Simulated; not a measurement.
# Ru on MgO (Periclase) (111), part 3 of 4

Aim: for MgO (Periclase), prepare the clean (111) slab, then find where and how strongly Ru adsorbs.

DFT PBE, scalar-relativistic, plane waves, PAW. The steps go on from the part before.

## 5. Ru at the hollow (nearest Mg) site

The COD entry's cell or inner coordinates are ideal or old and differ from later refinements, so a difference from it is no clean test against experiment.

Input file input.yaml:

```yaml
crystal:
  lattice:
    - [5.2097027923, 0.0, 0.0]
    - [-2.6048513962, 4.5117349643, 0.0]
    - [0.0, 0.0, 27.595571069]
  atoms:
    - { symbol: O, position: [0.3333333333, 0.3333333333, 0.308020442] }
    - { symbol: O, position: [0.6666666667, 0.0, 0.308020442] }
    - { symbol: O, position: [0.0, 0.6666666667, 0.308020442] }
    - { symbol: Mg, position: [0.0, 0.3333333333, 0.352518116] }
    - { symbol: Mg, position: [0.3333333333, 0.0, 0.352518116] }
    - { symbol: Mg, position: [0.6666666667, 0.6666666667, 0.352518116] }
    - { symbol: O, position: [0.6666666667, 0.3333333333, 0.39701579] }
    - { symbol: O, position: [0.0, 0.0, 0.39701579] }
    - { symbol: O, position: [0.3333333333, 0.6666666667, 0.39701579] }
    - { symbol: Mg, position: [0.3333333333, 0.3333333333, 0.441513464] }
    - { symbol: Mg, position: [0.6666666667, 0.0, 0.441513464] }
    - { symbol: Mg, position: [0.0, 0.6666666667, 0.441513464] }
    - { symbol: O, position: [0.0, 0.3333333333, 0.4897156492] }
    - { symbol: O, position: [0.3333333333, 0.0, 0.4897156492] }
    - { symbol: O, position: [0.6666666667, 0.6666666667, 0.4897156492] }
    - { symbol: Mg, position: [0.6666666667, 0.3333333333, 0.5306585491] }
    - { symbol: Mg, position: [0.0, 0.0, 0.5306585491] }
    - { symbol: Mg, position: [0.3333333333, 0.6666666667, 0.5306585491] }
    - { symbol: O, position: [0.3333333333, 0.3333333333, 0.578887822] }
    - { symbol: O, position: [0.6666666667, 0.0, 0.578887822] }
    - { symbol: O, position: [0.0, 0.6666666667, 0.578887822] }
    - { symbol: Mg, position: [0.0, 0.3333333333, 0.621327009] }
    - { symbol: Mg, position: [0.3333333333, 0.0, 0.621327009] }
    - { symbol: Mg, position: [0.6666666667, 0.6666666667, 0.621327009] }
    - { symbol: Ru, position: [0.3333333333, 0.6666666667, 0.7046737168], spin: 4.0 }
basis:
  ecutwfc: 420
kpoints:
  mp_grid: { grid: [6, 6, 1] }
hamiltonian:
  xc: pbe
scf:
  occupations: { method: gaussian, width: 0.05 }
output:
  forces: true
  eigenvalues: true
  populations: true
  write_density: true
  write_potential: true
  elf: true
  volumetric_format: npy
magnetization:
  spin_polarized: true
relax:
  adjacent_minimum: "off"
  f_tol: 0.03
  max_steps: 70
  constraints: [{ sites: [0, 1, 2, 3, 4, 5, 6, 7, 8, 9, 10, 11] }]
efield:
  axis: 3
  dipole_correction: true
```

Run with:

```sh
$ dft run input.yaml --threads 4 --pin off --max-ram 10240MiB --backend cpu --events-out ev --progress --plain --runs-dir out
```

Log:

```text
Warning: RAYON_NUM_THREADS=4 ignored (pool sized by the plan → 4); use --threads N
Engine: dft, x86_64-unknown-linux-gnu
Pseudopotentials: kind: paw
Pseudopotential: O, paw, valence charge 6, recommended cutoff 420 eV (normal), O.paw
Pseudopotential: Mg, paw, valence charge 10, recommended cutoff 420 eV (normal), Mg.paw
Pseudopotential: Ru, paw, valence charge 16, recommended cutoff 420 eV (normal), Ru.paw
Functional definition: PBE
  parameter kappa = 0.804
  parameter beta = 0.06672455060314922
  exchange = pbe_x(kappa = kappa, mu = beta*pi^2/3)
  correlation = pbe_c(beta = beta)
Crystal: 25 atoms, lattice volume = 648.628 Å³
Basis set: ecut = 420 eV, 12639 PW (Γ), exchange–correlation on 72×72×384 points (8 copies of the dense FFT grid, shifted against one another)
Bands: 131, of which v1, the nominal top of the filled ones, is band 104 counted from 1 (103 counted from 0)
Symmetry: 6 space group operations
k-points: 7 of 36 (time reversal used)
Non-local potential: O, projectors of the file, l = 0: 2, l = 1: 2, l = 2: 1
Non-local potential: Mg, projectors of the file, l = 0: 3, l = 1: 2, l = 2: 1
Non-local potential: Ru, projectors of the file, l = 0: 3, l = 1: 2, l = 2: 2, l = 3: 1
PAW form: soft (Blöchl's): semilocal exchange-correlation on the pseudo side does not see the compensation charge
PAW one-centre angular grid: O, 110 points (default); XC on 64 Gauss nodes
PAW one-centre angular grid: Mg, 110 points (default); XC on 64 Gauss nodes
PAW one-centre angular grid: Ru, 590 points (default); XC on 64 Gauss nodes
Initial density: superposition of atomic densities (neutral atoms: chi_scale 0, normalization atom)
Starting moments: Σ|m| = 4 μB on 1 of 25 sites
Initial wavefunctions: pseudopotential atomic-orbital guess
Functional: x = pbe(κ = 0.804, μ = 0.2195149727645171), c = pbe(β = 0.06672455060314922)
SCF iter   1: F=—  HF=-35817.045339 eV  |F-HF|=—  |Δ(HF+E_count)|=         —  Δρ=5.47e-2 (↑5.29e-2 ↓5.47e-2)  dr2=2.60e2  dr2_m=1.99e-1  M=3.853 μB ∫|m|=3.932 μB  β_m=1.00  ethr=3.10e-3  p=-0.000 e·Å  D=-7.29e-7 V/Å  ΔV_dip=0.00 eV  dr2_dipole=1.32e2  V_vac-E_F(+/−)=7.20/7.20 eV  ⟨swp⟩=9.9  Hψ=9473  notcnv=0  defer=149
Mixer restart at iter 1: flushing history
efield: sawtooth ramp at fractional position 0.9563 (placed from the atoms, in the widest stretch of the axis that holds none; the zero of the levels goes with the place), width 0.1000; the density the first Hamiltonian is built on has a dipole p = -0.000 e·Å; the dipole correction subtracts the counter field D = -7.29e-7 V/Å, which shifts the + side's vacuum level by +0.00 eV against the − side's; the planar-averaged density in the ramp window peaks in size at 4.0e-6 e/Å³
preconditioner: auto → LDOS  [metal: Δε(μ)=0.026 eV  Ē_g=12.396 eV  σ=0.050 eV  W_gap=0.27  n_scr=108 (ndim 8)  ℏωp=13.5 eV  f_vac=0.529  D(μ)=7.15/eV (n_scr^D=30)]
spin=Collinear: LDOS preconditioning applied to the charge; magnetization (m = ρ↑ − ρ↓) channel mixes plain (no charge-response kernel on spin).
SCF iter   2: F=—  HF=-36882.878621 eV  |F-HF|=—  |Δ(HF+E_count)|=    1.07e3  Δρ=2.22e-1 (↑2.14e-1 ↓2.22e-1)  dr2=3.47e4  dr2_m=3.53e0  M=0.722 μB ∫|m|=1.132 μB  β_m=0.06  ethr=3.10e-3  p=6.626 e·Å  D=1.85e0 V/Å  ΔV_dip=-51.01 eV  dr2_dipole=3.03e4  V_vac-E_F(+/−)=-7.29/43.72 eV  ⟨swp⟩=30.3  Hψ=24114  notcnv=0  defer=324  recentre
density mixer auto → msr1: a metal under ldos (density of states about μ 1.23 of a free-electron gas's, 108 screened modes)
SCF iter   3: F=—  HF=-35807.385469 eV  |F-HF|=—  |Δ(HF+E_count)|=    1.08e3  Δρ=4.87e-2 (↑4.68e-2 ↓4.87e-2)  dr2=2.34e2  dr2_m=1.98e-1  M=3.876 μB ∫|m|=3.941 μB  β_m=0.08  ethr=3.10e-3  p=0.265 e·Å  D=7.40e-2 V/Å  ΔV_dip=-2.04 eV  dr2_dipole=1.24e2  V_vac-E_F(+/−)=7.20/9.23 eV  ⟨swp⟩=9.3  Hψ=8437  notcnv=0  defer=287
[... 75 lines left out ...]
  atom   6  Mg    -0.00193832    -0.00000000    -1.61254777
  atom   7  O      0.00000000     0.00000000     1.36569409
  atom   8  O      0.00000000     0.00000000     1.36569409
  atom   9  O      0.00000000     0.00000000     1.34911644
  atom  10  Mg     0.00411477    -0.00712699    -0.68515805
  atom  11  Mg     0.00411477     0.00712699    -0.68515805
  atom  12  Mg    -0.00822953    -0.00000000    -0.68515805
  atom  13  O     -0.00009257    -0.00016033     0.00206275
  atom  14  O     -0.00009257     0.00016033     0.00206275
  atom  15  O      0.00018514     0.00000000     0.00206275
  atom  16  Mg    -0.00000000     0.00000000     0.00083403
  atom  17  Mg    -0.00000000     0.00000000     0.00083403
  atom  18  Mg    -0.00000000     0.00000000    -0.00433866
  atom  19  O      0.00211079    -0.00365600    -0.00069690
  atom  20  O      0.00211079     0.00365600    -0.00069690
  atom  21  O     -0.00422159    -0.00000000    -0.00069690
  atom  22  Mg    -0.00209396    -0.00362685    -0.00064119
  atom  23  Mg    -0.00209396     0.00362685    -0.00064119
  atom  24  Mg     0.00418792     0.00000000    -0.00064119
  atom  25  Ru    -0.00000000    -0.00000000    -0.00155028
  max |Σ_I F_I| component: 7.64e-6 eV/Å
--- Band table (eV; the first three rows and the last of 14) ---
[... 4 lines left out ...]
--- Relaxed structure (6 steps of the walk, 6 accepted, 0 SCFs on fresh bases) ---
  F+E_penalty+E_count = -35789.57892802 eV   max|allowed force component| = 4.339e-3 eV/Å
  atoms:
    - { symbol: O, position: [0.33333333333333337, 0.33333333331666665, 0.30802044200000006] }
    - { symbol: O, position: [0.6666666666833332, 1.6666634738982106e-11, 0.30802044200000006] }
    - { symbol: O, position: [-1.666672355682408e-11, 0.6666666666666665, 0.30802044200000006] }
    - { symbol: Mg, position: [-1.6666695801248466e-11, 0.3333333333166666, 0.3525181160000001] }
    - { symbol: Mg, position: [0.3333333333333333, 1.6666643990840646e-11, 0.3525181160000001] }
    - { symbol: Mg, position: [0.6666666666833332, 0.6666666666666666, 0.3525181160000001] }
    - { symbol: O, position: [0.6666666666666665, 0.3333333333333333, 0.3970157900000001] }
    - { symbol: O, position: [-3.8487731520303756e-17, -3.3306690738875865e-17, 0.3970157900000001] }
    - { symbol: O, position: [0.3333333333333333, 0.6666666666666666, 0.3970157900000001] }
    - { symbol: Mg, position: [0.33333333333333337, 0.33333333331666665, 0.44151346400000013] }
    - { symbol: Mg, position: [0.6666666666833332, 1.6666634738982106e-11, 0.44151346400000013] }
    - { symbol: Mg, position: [-1.666672355682408e-11, 0.6666666666666665, 0.44151346400000013] }
    - { symbol: O, position: [0.0007448287385466434, 0.3340781620718799, 0.488922697459206] }
    - { symbol: O, position: [0.33333333333333337, -0.0007448287385466677, 0.488922697459206] }
    - { symbol: O, position: [0.6659218379281198, 0.6666666666666666, 0.488922697459206] }
    - { symbol: Mg, position: [0.6666666666666665, 0.3333333333333333, 0.5308404076320075] }
    - { symbol: Mg, position: [-3.845208237729538e-17, -3.3271041595867485e-17, 0.5308404076320075] }
    - { symbol: Mg, position: [0.3333333333333333, 0.6666666666666666, 0.5300974036876273] }
    - { symbol: O, position: [0.3333333333333333, 0.3252344229025699, 0.5779954763029751] }
    - { symbol: O, position: [0.67476557709743, 0.008098910430763339, 0.5779954763029751] }
    - { symbol: O, position: [-0.008098910430763384, 0.6666666666666666, 0.5779954763029751] }
    - { symbol: Mg, position: [0.01280355781934664, 0.3461368911526799, 0.6207196892574709] }
    - { symbol: Mg, position: [0.33333333333333326, -0.01280355781934675, 0.6207196892574709] }
    - { symbol: Mg, position: [0.6538631088473197, 0.6666666666666666, 0.6207196892574709] }
    - { symbol: Ru, position: [0.3333333333333333, 0.6666666666666666, 0.6948412736322765] }
--- Löwdin populations: 25 sites ---
  site symbol       q [e]    m [muB]
     0      O      6.7541     0.9331
     1      O      6.7541     0.9331
     2      O      6.7541     0.9331
     3     Mg      8.4532    -0.0205
     4     Mg      8.4532    -0.0205
     5     Mg      8.4532    -0.0205
     6      O      7.3811     0.0025
     7      O      7.3811     0.0025
     8      O      7.3813     0.0025
     9     Mg      8.4791    -0.0007
    10     Mg      8.4791    -0.0007
    11     Mg      8.4791    -0.0007
    12      O      7.3842    -0.0003
    13      O      7.3842    -0.0003
    14      O      7.3842    -0.0003
    15     Mg      8.4693    -0.0002
    16     Mg      8.4693    -0.0002
    17     Mg      8.4744    -0.0002
    18      O      7.4017    -0.0157
    19      O      7.4017    -0.0157
    20      O      7.4017    -0.0157
    21     Mg      8.7445    -0.0743
    22     Mg      8.7445    -0.0743
    23     Mg      8.7445    -0.0743
    24     Ru     16.7358     1.6916
  spilling = 0.009891 (of n_electrons = 208.000000)
```

Run time: 6 min. Hardware: 4 threads of AMD EPYC 7R43 (Zen 3), shared host; peak memory 2.5 GiB.

The steps of the relaxation:

```
step  energy from step 1 (eV/cell)  largest force component (eV/Å)
   1                        0.0000                          1.8115
   2                       -0.3145                          0.4357
   3                       -0.3496                          0.2671
   4                       -0.3591                          0.0655
   5                       -0.3595                          0.0407
   6                       -0.3599                          0.0043
```

Step 1 is the start.

Read from this run: work function 3.78 eV (top face), 9.56 eV (bottom face); dipole along +c 0.751 e·Å per cell.

Plane-averaged electrostatic potential energy of an electron across the slab, counted from the Fermi level:

(z (Å), V (eV)): (2.59, 9.56), (3.16, 9.56), (3.45, 9.56), (4.02, 9.56), (4.31, 9.56), (4.89, 9.56), (5.46, 9.56), (5.75, 9.56), (6.32, 9.55), (6.61, 9.54), (7.19, 9.37), (7.76, 7.91), (8.05, 3.49), (8.62, -3.53), (8.91, -2.69), (9.49, -8.75), (9.77, -11.12), (10.35, -3.31), (10.92, -5.73), (11.21, -5.01), (11.79, -7.03), (12.07, -12.03), (12.65, -6.16), (13.22, -5.50), (13.51, -6.88), (14.09, -5.95), (14.37, -10.41), (14.95, -9.88), (15.52, -4.83), (15.81, -6.78), (16.38, -5.87), (16.67, -7.23), (17.25, -13.15), (17.82, -2.61), (18.11, 0.07), (18.68, -1.55), (18.97, -3.99), (19.55, -2.59), (19.83, 0.42), (20.41, 3.16), (20.98, 3.64), (21.27, 3.71), (21.85, 3.77), (22.13, 3.77), (22.71, 3.78), (23.28, 3.78), (23.57, 3.78), (24.15, 3.78), (24.43, 3.78), (25.01, 3.78)

Per atom:

```csv
atom,moment in the atom's sphere (μB),Löwdin electrons
O1,0.82,6.75
O2,0.82,6.75
O3,0.82,6.75
Mg4,0.00,8.45
Mg5,0.00,8.45
Mg6,0.00,8.45
O7,0.00,7.38
O8,0.00,7.38
O9,0.00,7.38
Mg10,0.00,8.48
Mg11,0.00,8.48
Mg12,0.00,8.48
O13,0.00,7.38
O14,0.00,7.38
O15,0.00,7.38
Mg16,0.00,8.47
Mg17,0.00,8.47
Mg18,0.00,8.47
O19,-0.01,7.40
O20,-0.01,7.40
O21,-0.01,7.40
Mg22,-0.01,8.74
Mg23,-0.01,8.74
Mg24,-0.01,8.74
Ru25,1.35,16.74
```

The Löwdin counts miss 2.06 of the 208 electrons, which the atomic orbitals do not span, so they are no charges.

Density in a lattice plane of the grid's cell (edges 5.21 and 27.60 Å, at 0.667 of the third edge), which holds O and Mg and Ru.

Values in e/Å³, 12 rows by 6 columns:
```
0.00 0.00 0.00 0.00 0.00 0.00
0.00 0.00 0.00 0.00 0.00 0.00
0.01 0.03 0.08 0.03 0.01 0.00
0.08 0.41 2.18 0.48 0.11 0.05
6.96 0.51 0.07 0.11 0.10 0.72
0.07 0.11 0.19 0.56 5.71 0.51
1.11 0.39 2.70 0.35 0.07 0.11
1.30 0.23 0.06 0.10 3.39 0.29
0.02 0.01 0.00 0.00 0.00 0.01
0.00 0.00 0.00 0.00 0.00 0.00
0.00 0.00 0.00 0.00 0.00 0.00
0.00 0.00 0.00 0.00 0.00 0.00
```
Columns run along the first of these edges and rows up along the second, over one cell in 6 and 12 even steps from the bottom left corner. Atoms in the plane (fractional): O at (1.00, 0.31), Mg at (0.67, 0.35), O at (0.33, 0.40), Mg at (1.00, 0.44), O at (0.67, 0.49), Mg at (0.33, 0.53), O at (0.99, 0.58), Mg at (0.65, 0.62), Ru at (0.33, 0.69).

ELF in the same plane.

Values, 12 rows by 6 columns:
```
0.00 0.00 0.00 0.00 0.00 0.00
0.00 0.00 0.00 0.00 0.00 0.00
0.04 0.11 0.16 0.10 0.03 0.01
0.42 0.31 0.50 0.43 0.47 0.35
0.37 0.68 0.06 0.08 0.02 0.74
0.05 0.06 0.06 0.64 0.60 0.69
0.23 0.44 0.78 0.60 0.05 0.05
0.85 0.45 0.05 0.03 0.41 0.24
0.31 0.07 0.00 0.00 0.00 0.07
0.00 0.00 0.00 0.00 0.00 0.00
0.00 0.00 0.00 0.00 0.00 0.00
0.00 0.00 0.00 0.00 0.00 0.00
```
Columns run along the first of these edges and rows up along the second, over one cell in 6 and 12 even steps from the bottom left corner. Atoms in the plane (fractional): O at (1.00, 0.31), Mg at (0.67, 0.35), O at (0.33, 0.40), Mg at (1.00, 0.44), O at (0.67, 0.49), Mg at (0.33, 0.53), O at (0.99, 0.58), Mg at (0.65, 0.62), Ru at (0.33, 0.69).

Both are smooth fields of the valence electrons: close to the nuclei they are not physical.

Spin density (up less down) in a lattice plane of the grid's cell (edges 5.21 and 27.60 Å, at 0.667 of the third edge), which holds O and Mg and Ru.

Values in e/Å³, 12 rows by 6 columns:
```
 0.00  0.00  0.00  0.00  0.00  0.00
 0.00  0.00  0.00  0.00  0.00  0.00
 0.00  0.00  0.01  0.00  0.00  0.00
 0.00  0.05  0.21  0.01  0.00 -0.01
-0.04  0.00  0.00  0.00  0.00  0.00
 0.00  0.00  0.00  0.00  0.00  0.00
 0.00  0.00  0.00  0.00  0.00  0.00
-0.02  0.02  0.00  0.00  0.00  0.02
 0.00  0.00  0.00  0.00  0.00  0.00
 0.00  0.00  0.00  0.00  0.00  0.00
 0.00  0.00  0.00  0.00  0.00  0.00
 0.00  0.00  0.00  0.00  0.00  0.00
```
Columns run along the first of these edges and rows up along the second, over one cell in 6 and 12 even steps from the bottom left corner. Atoms in the plane (fractional): O at (1.00, 0.31), Mg at (0.67, 0.35), O at (0.33, 0.40), Mg at (1.00, 0.44), O at (0.67, 0.49), Mg at (0.33, 0.53), O at (0.99, 0.58), Mg at (0.65, 0.62), Ru at (0.33, 0.69).

Maxima of ELF outside the ion cores: 0.91 beside O, off the lines to its neighbours, 0.7 Å from O; 0.84 in the shell around O, 0.6 Å from O; 0.61 between the atoms, 1.7 Å from Mg.

(Part 3 of 4 ends here.)
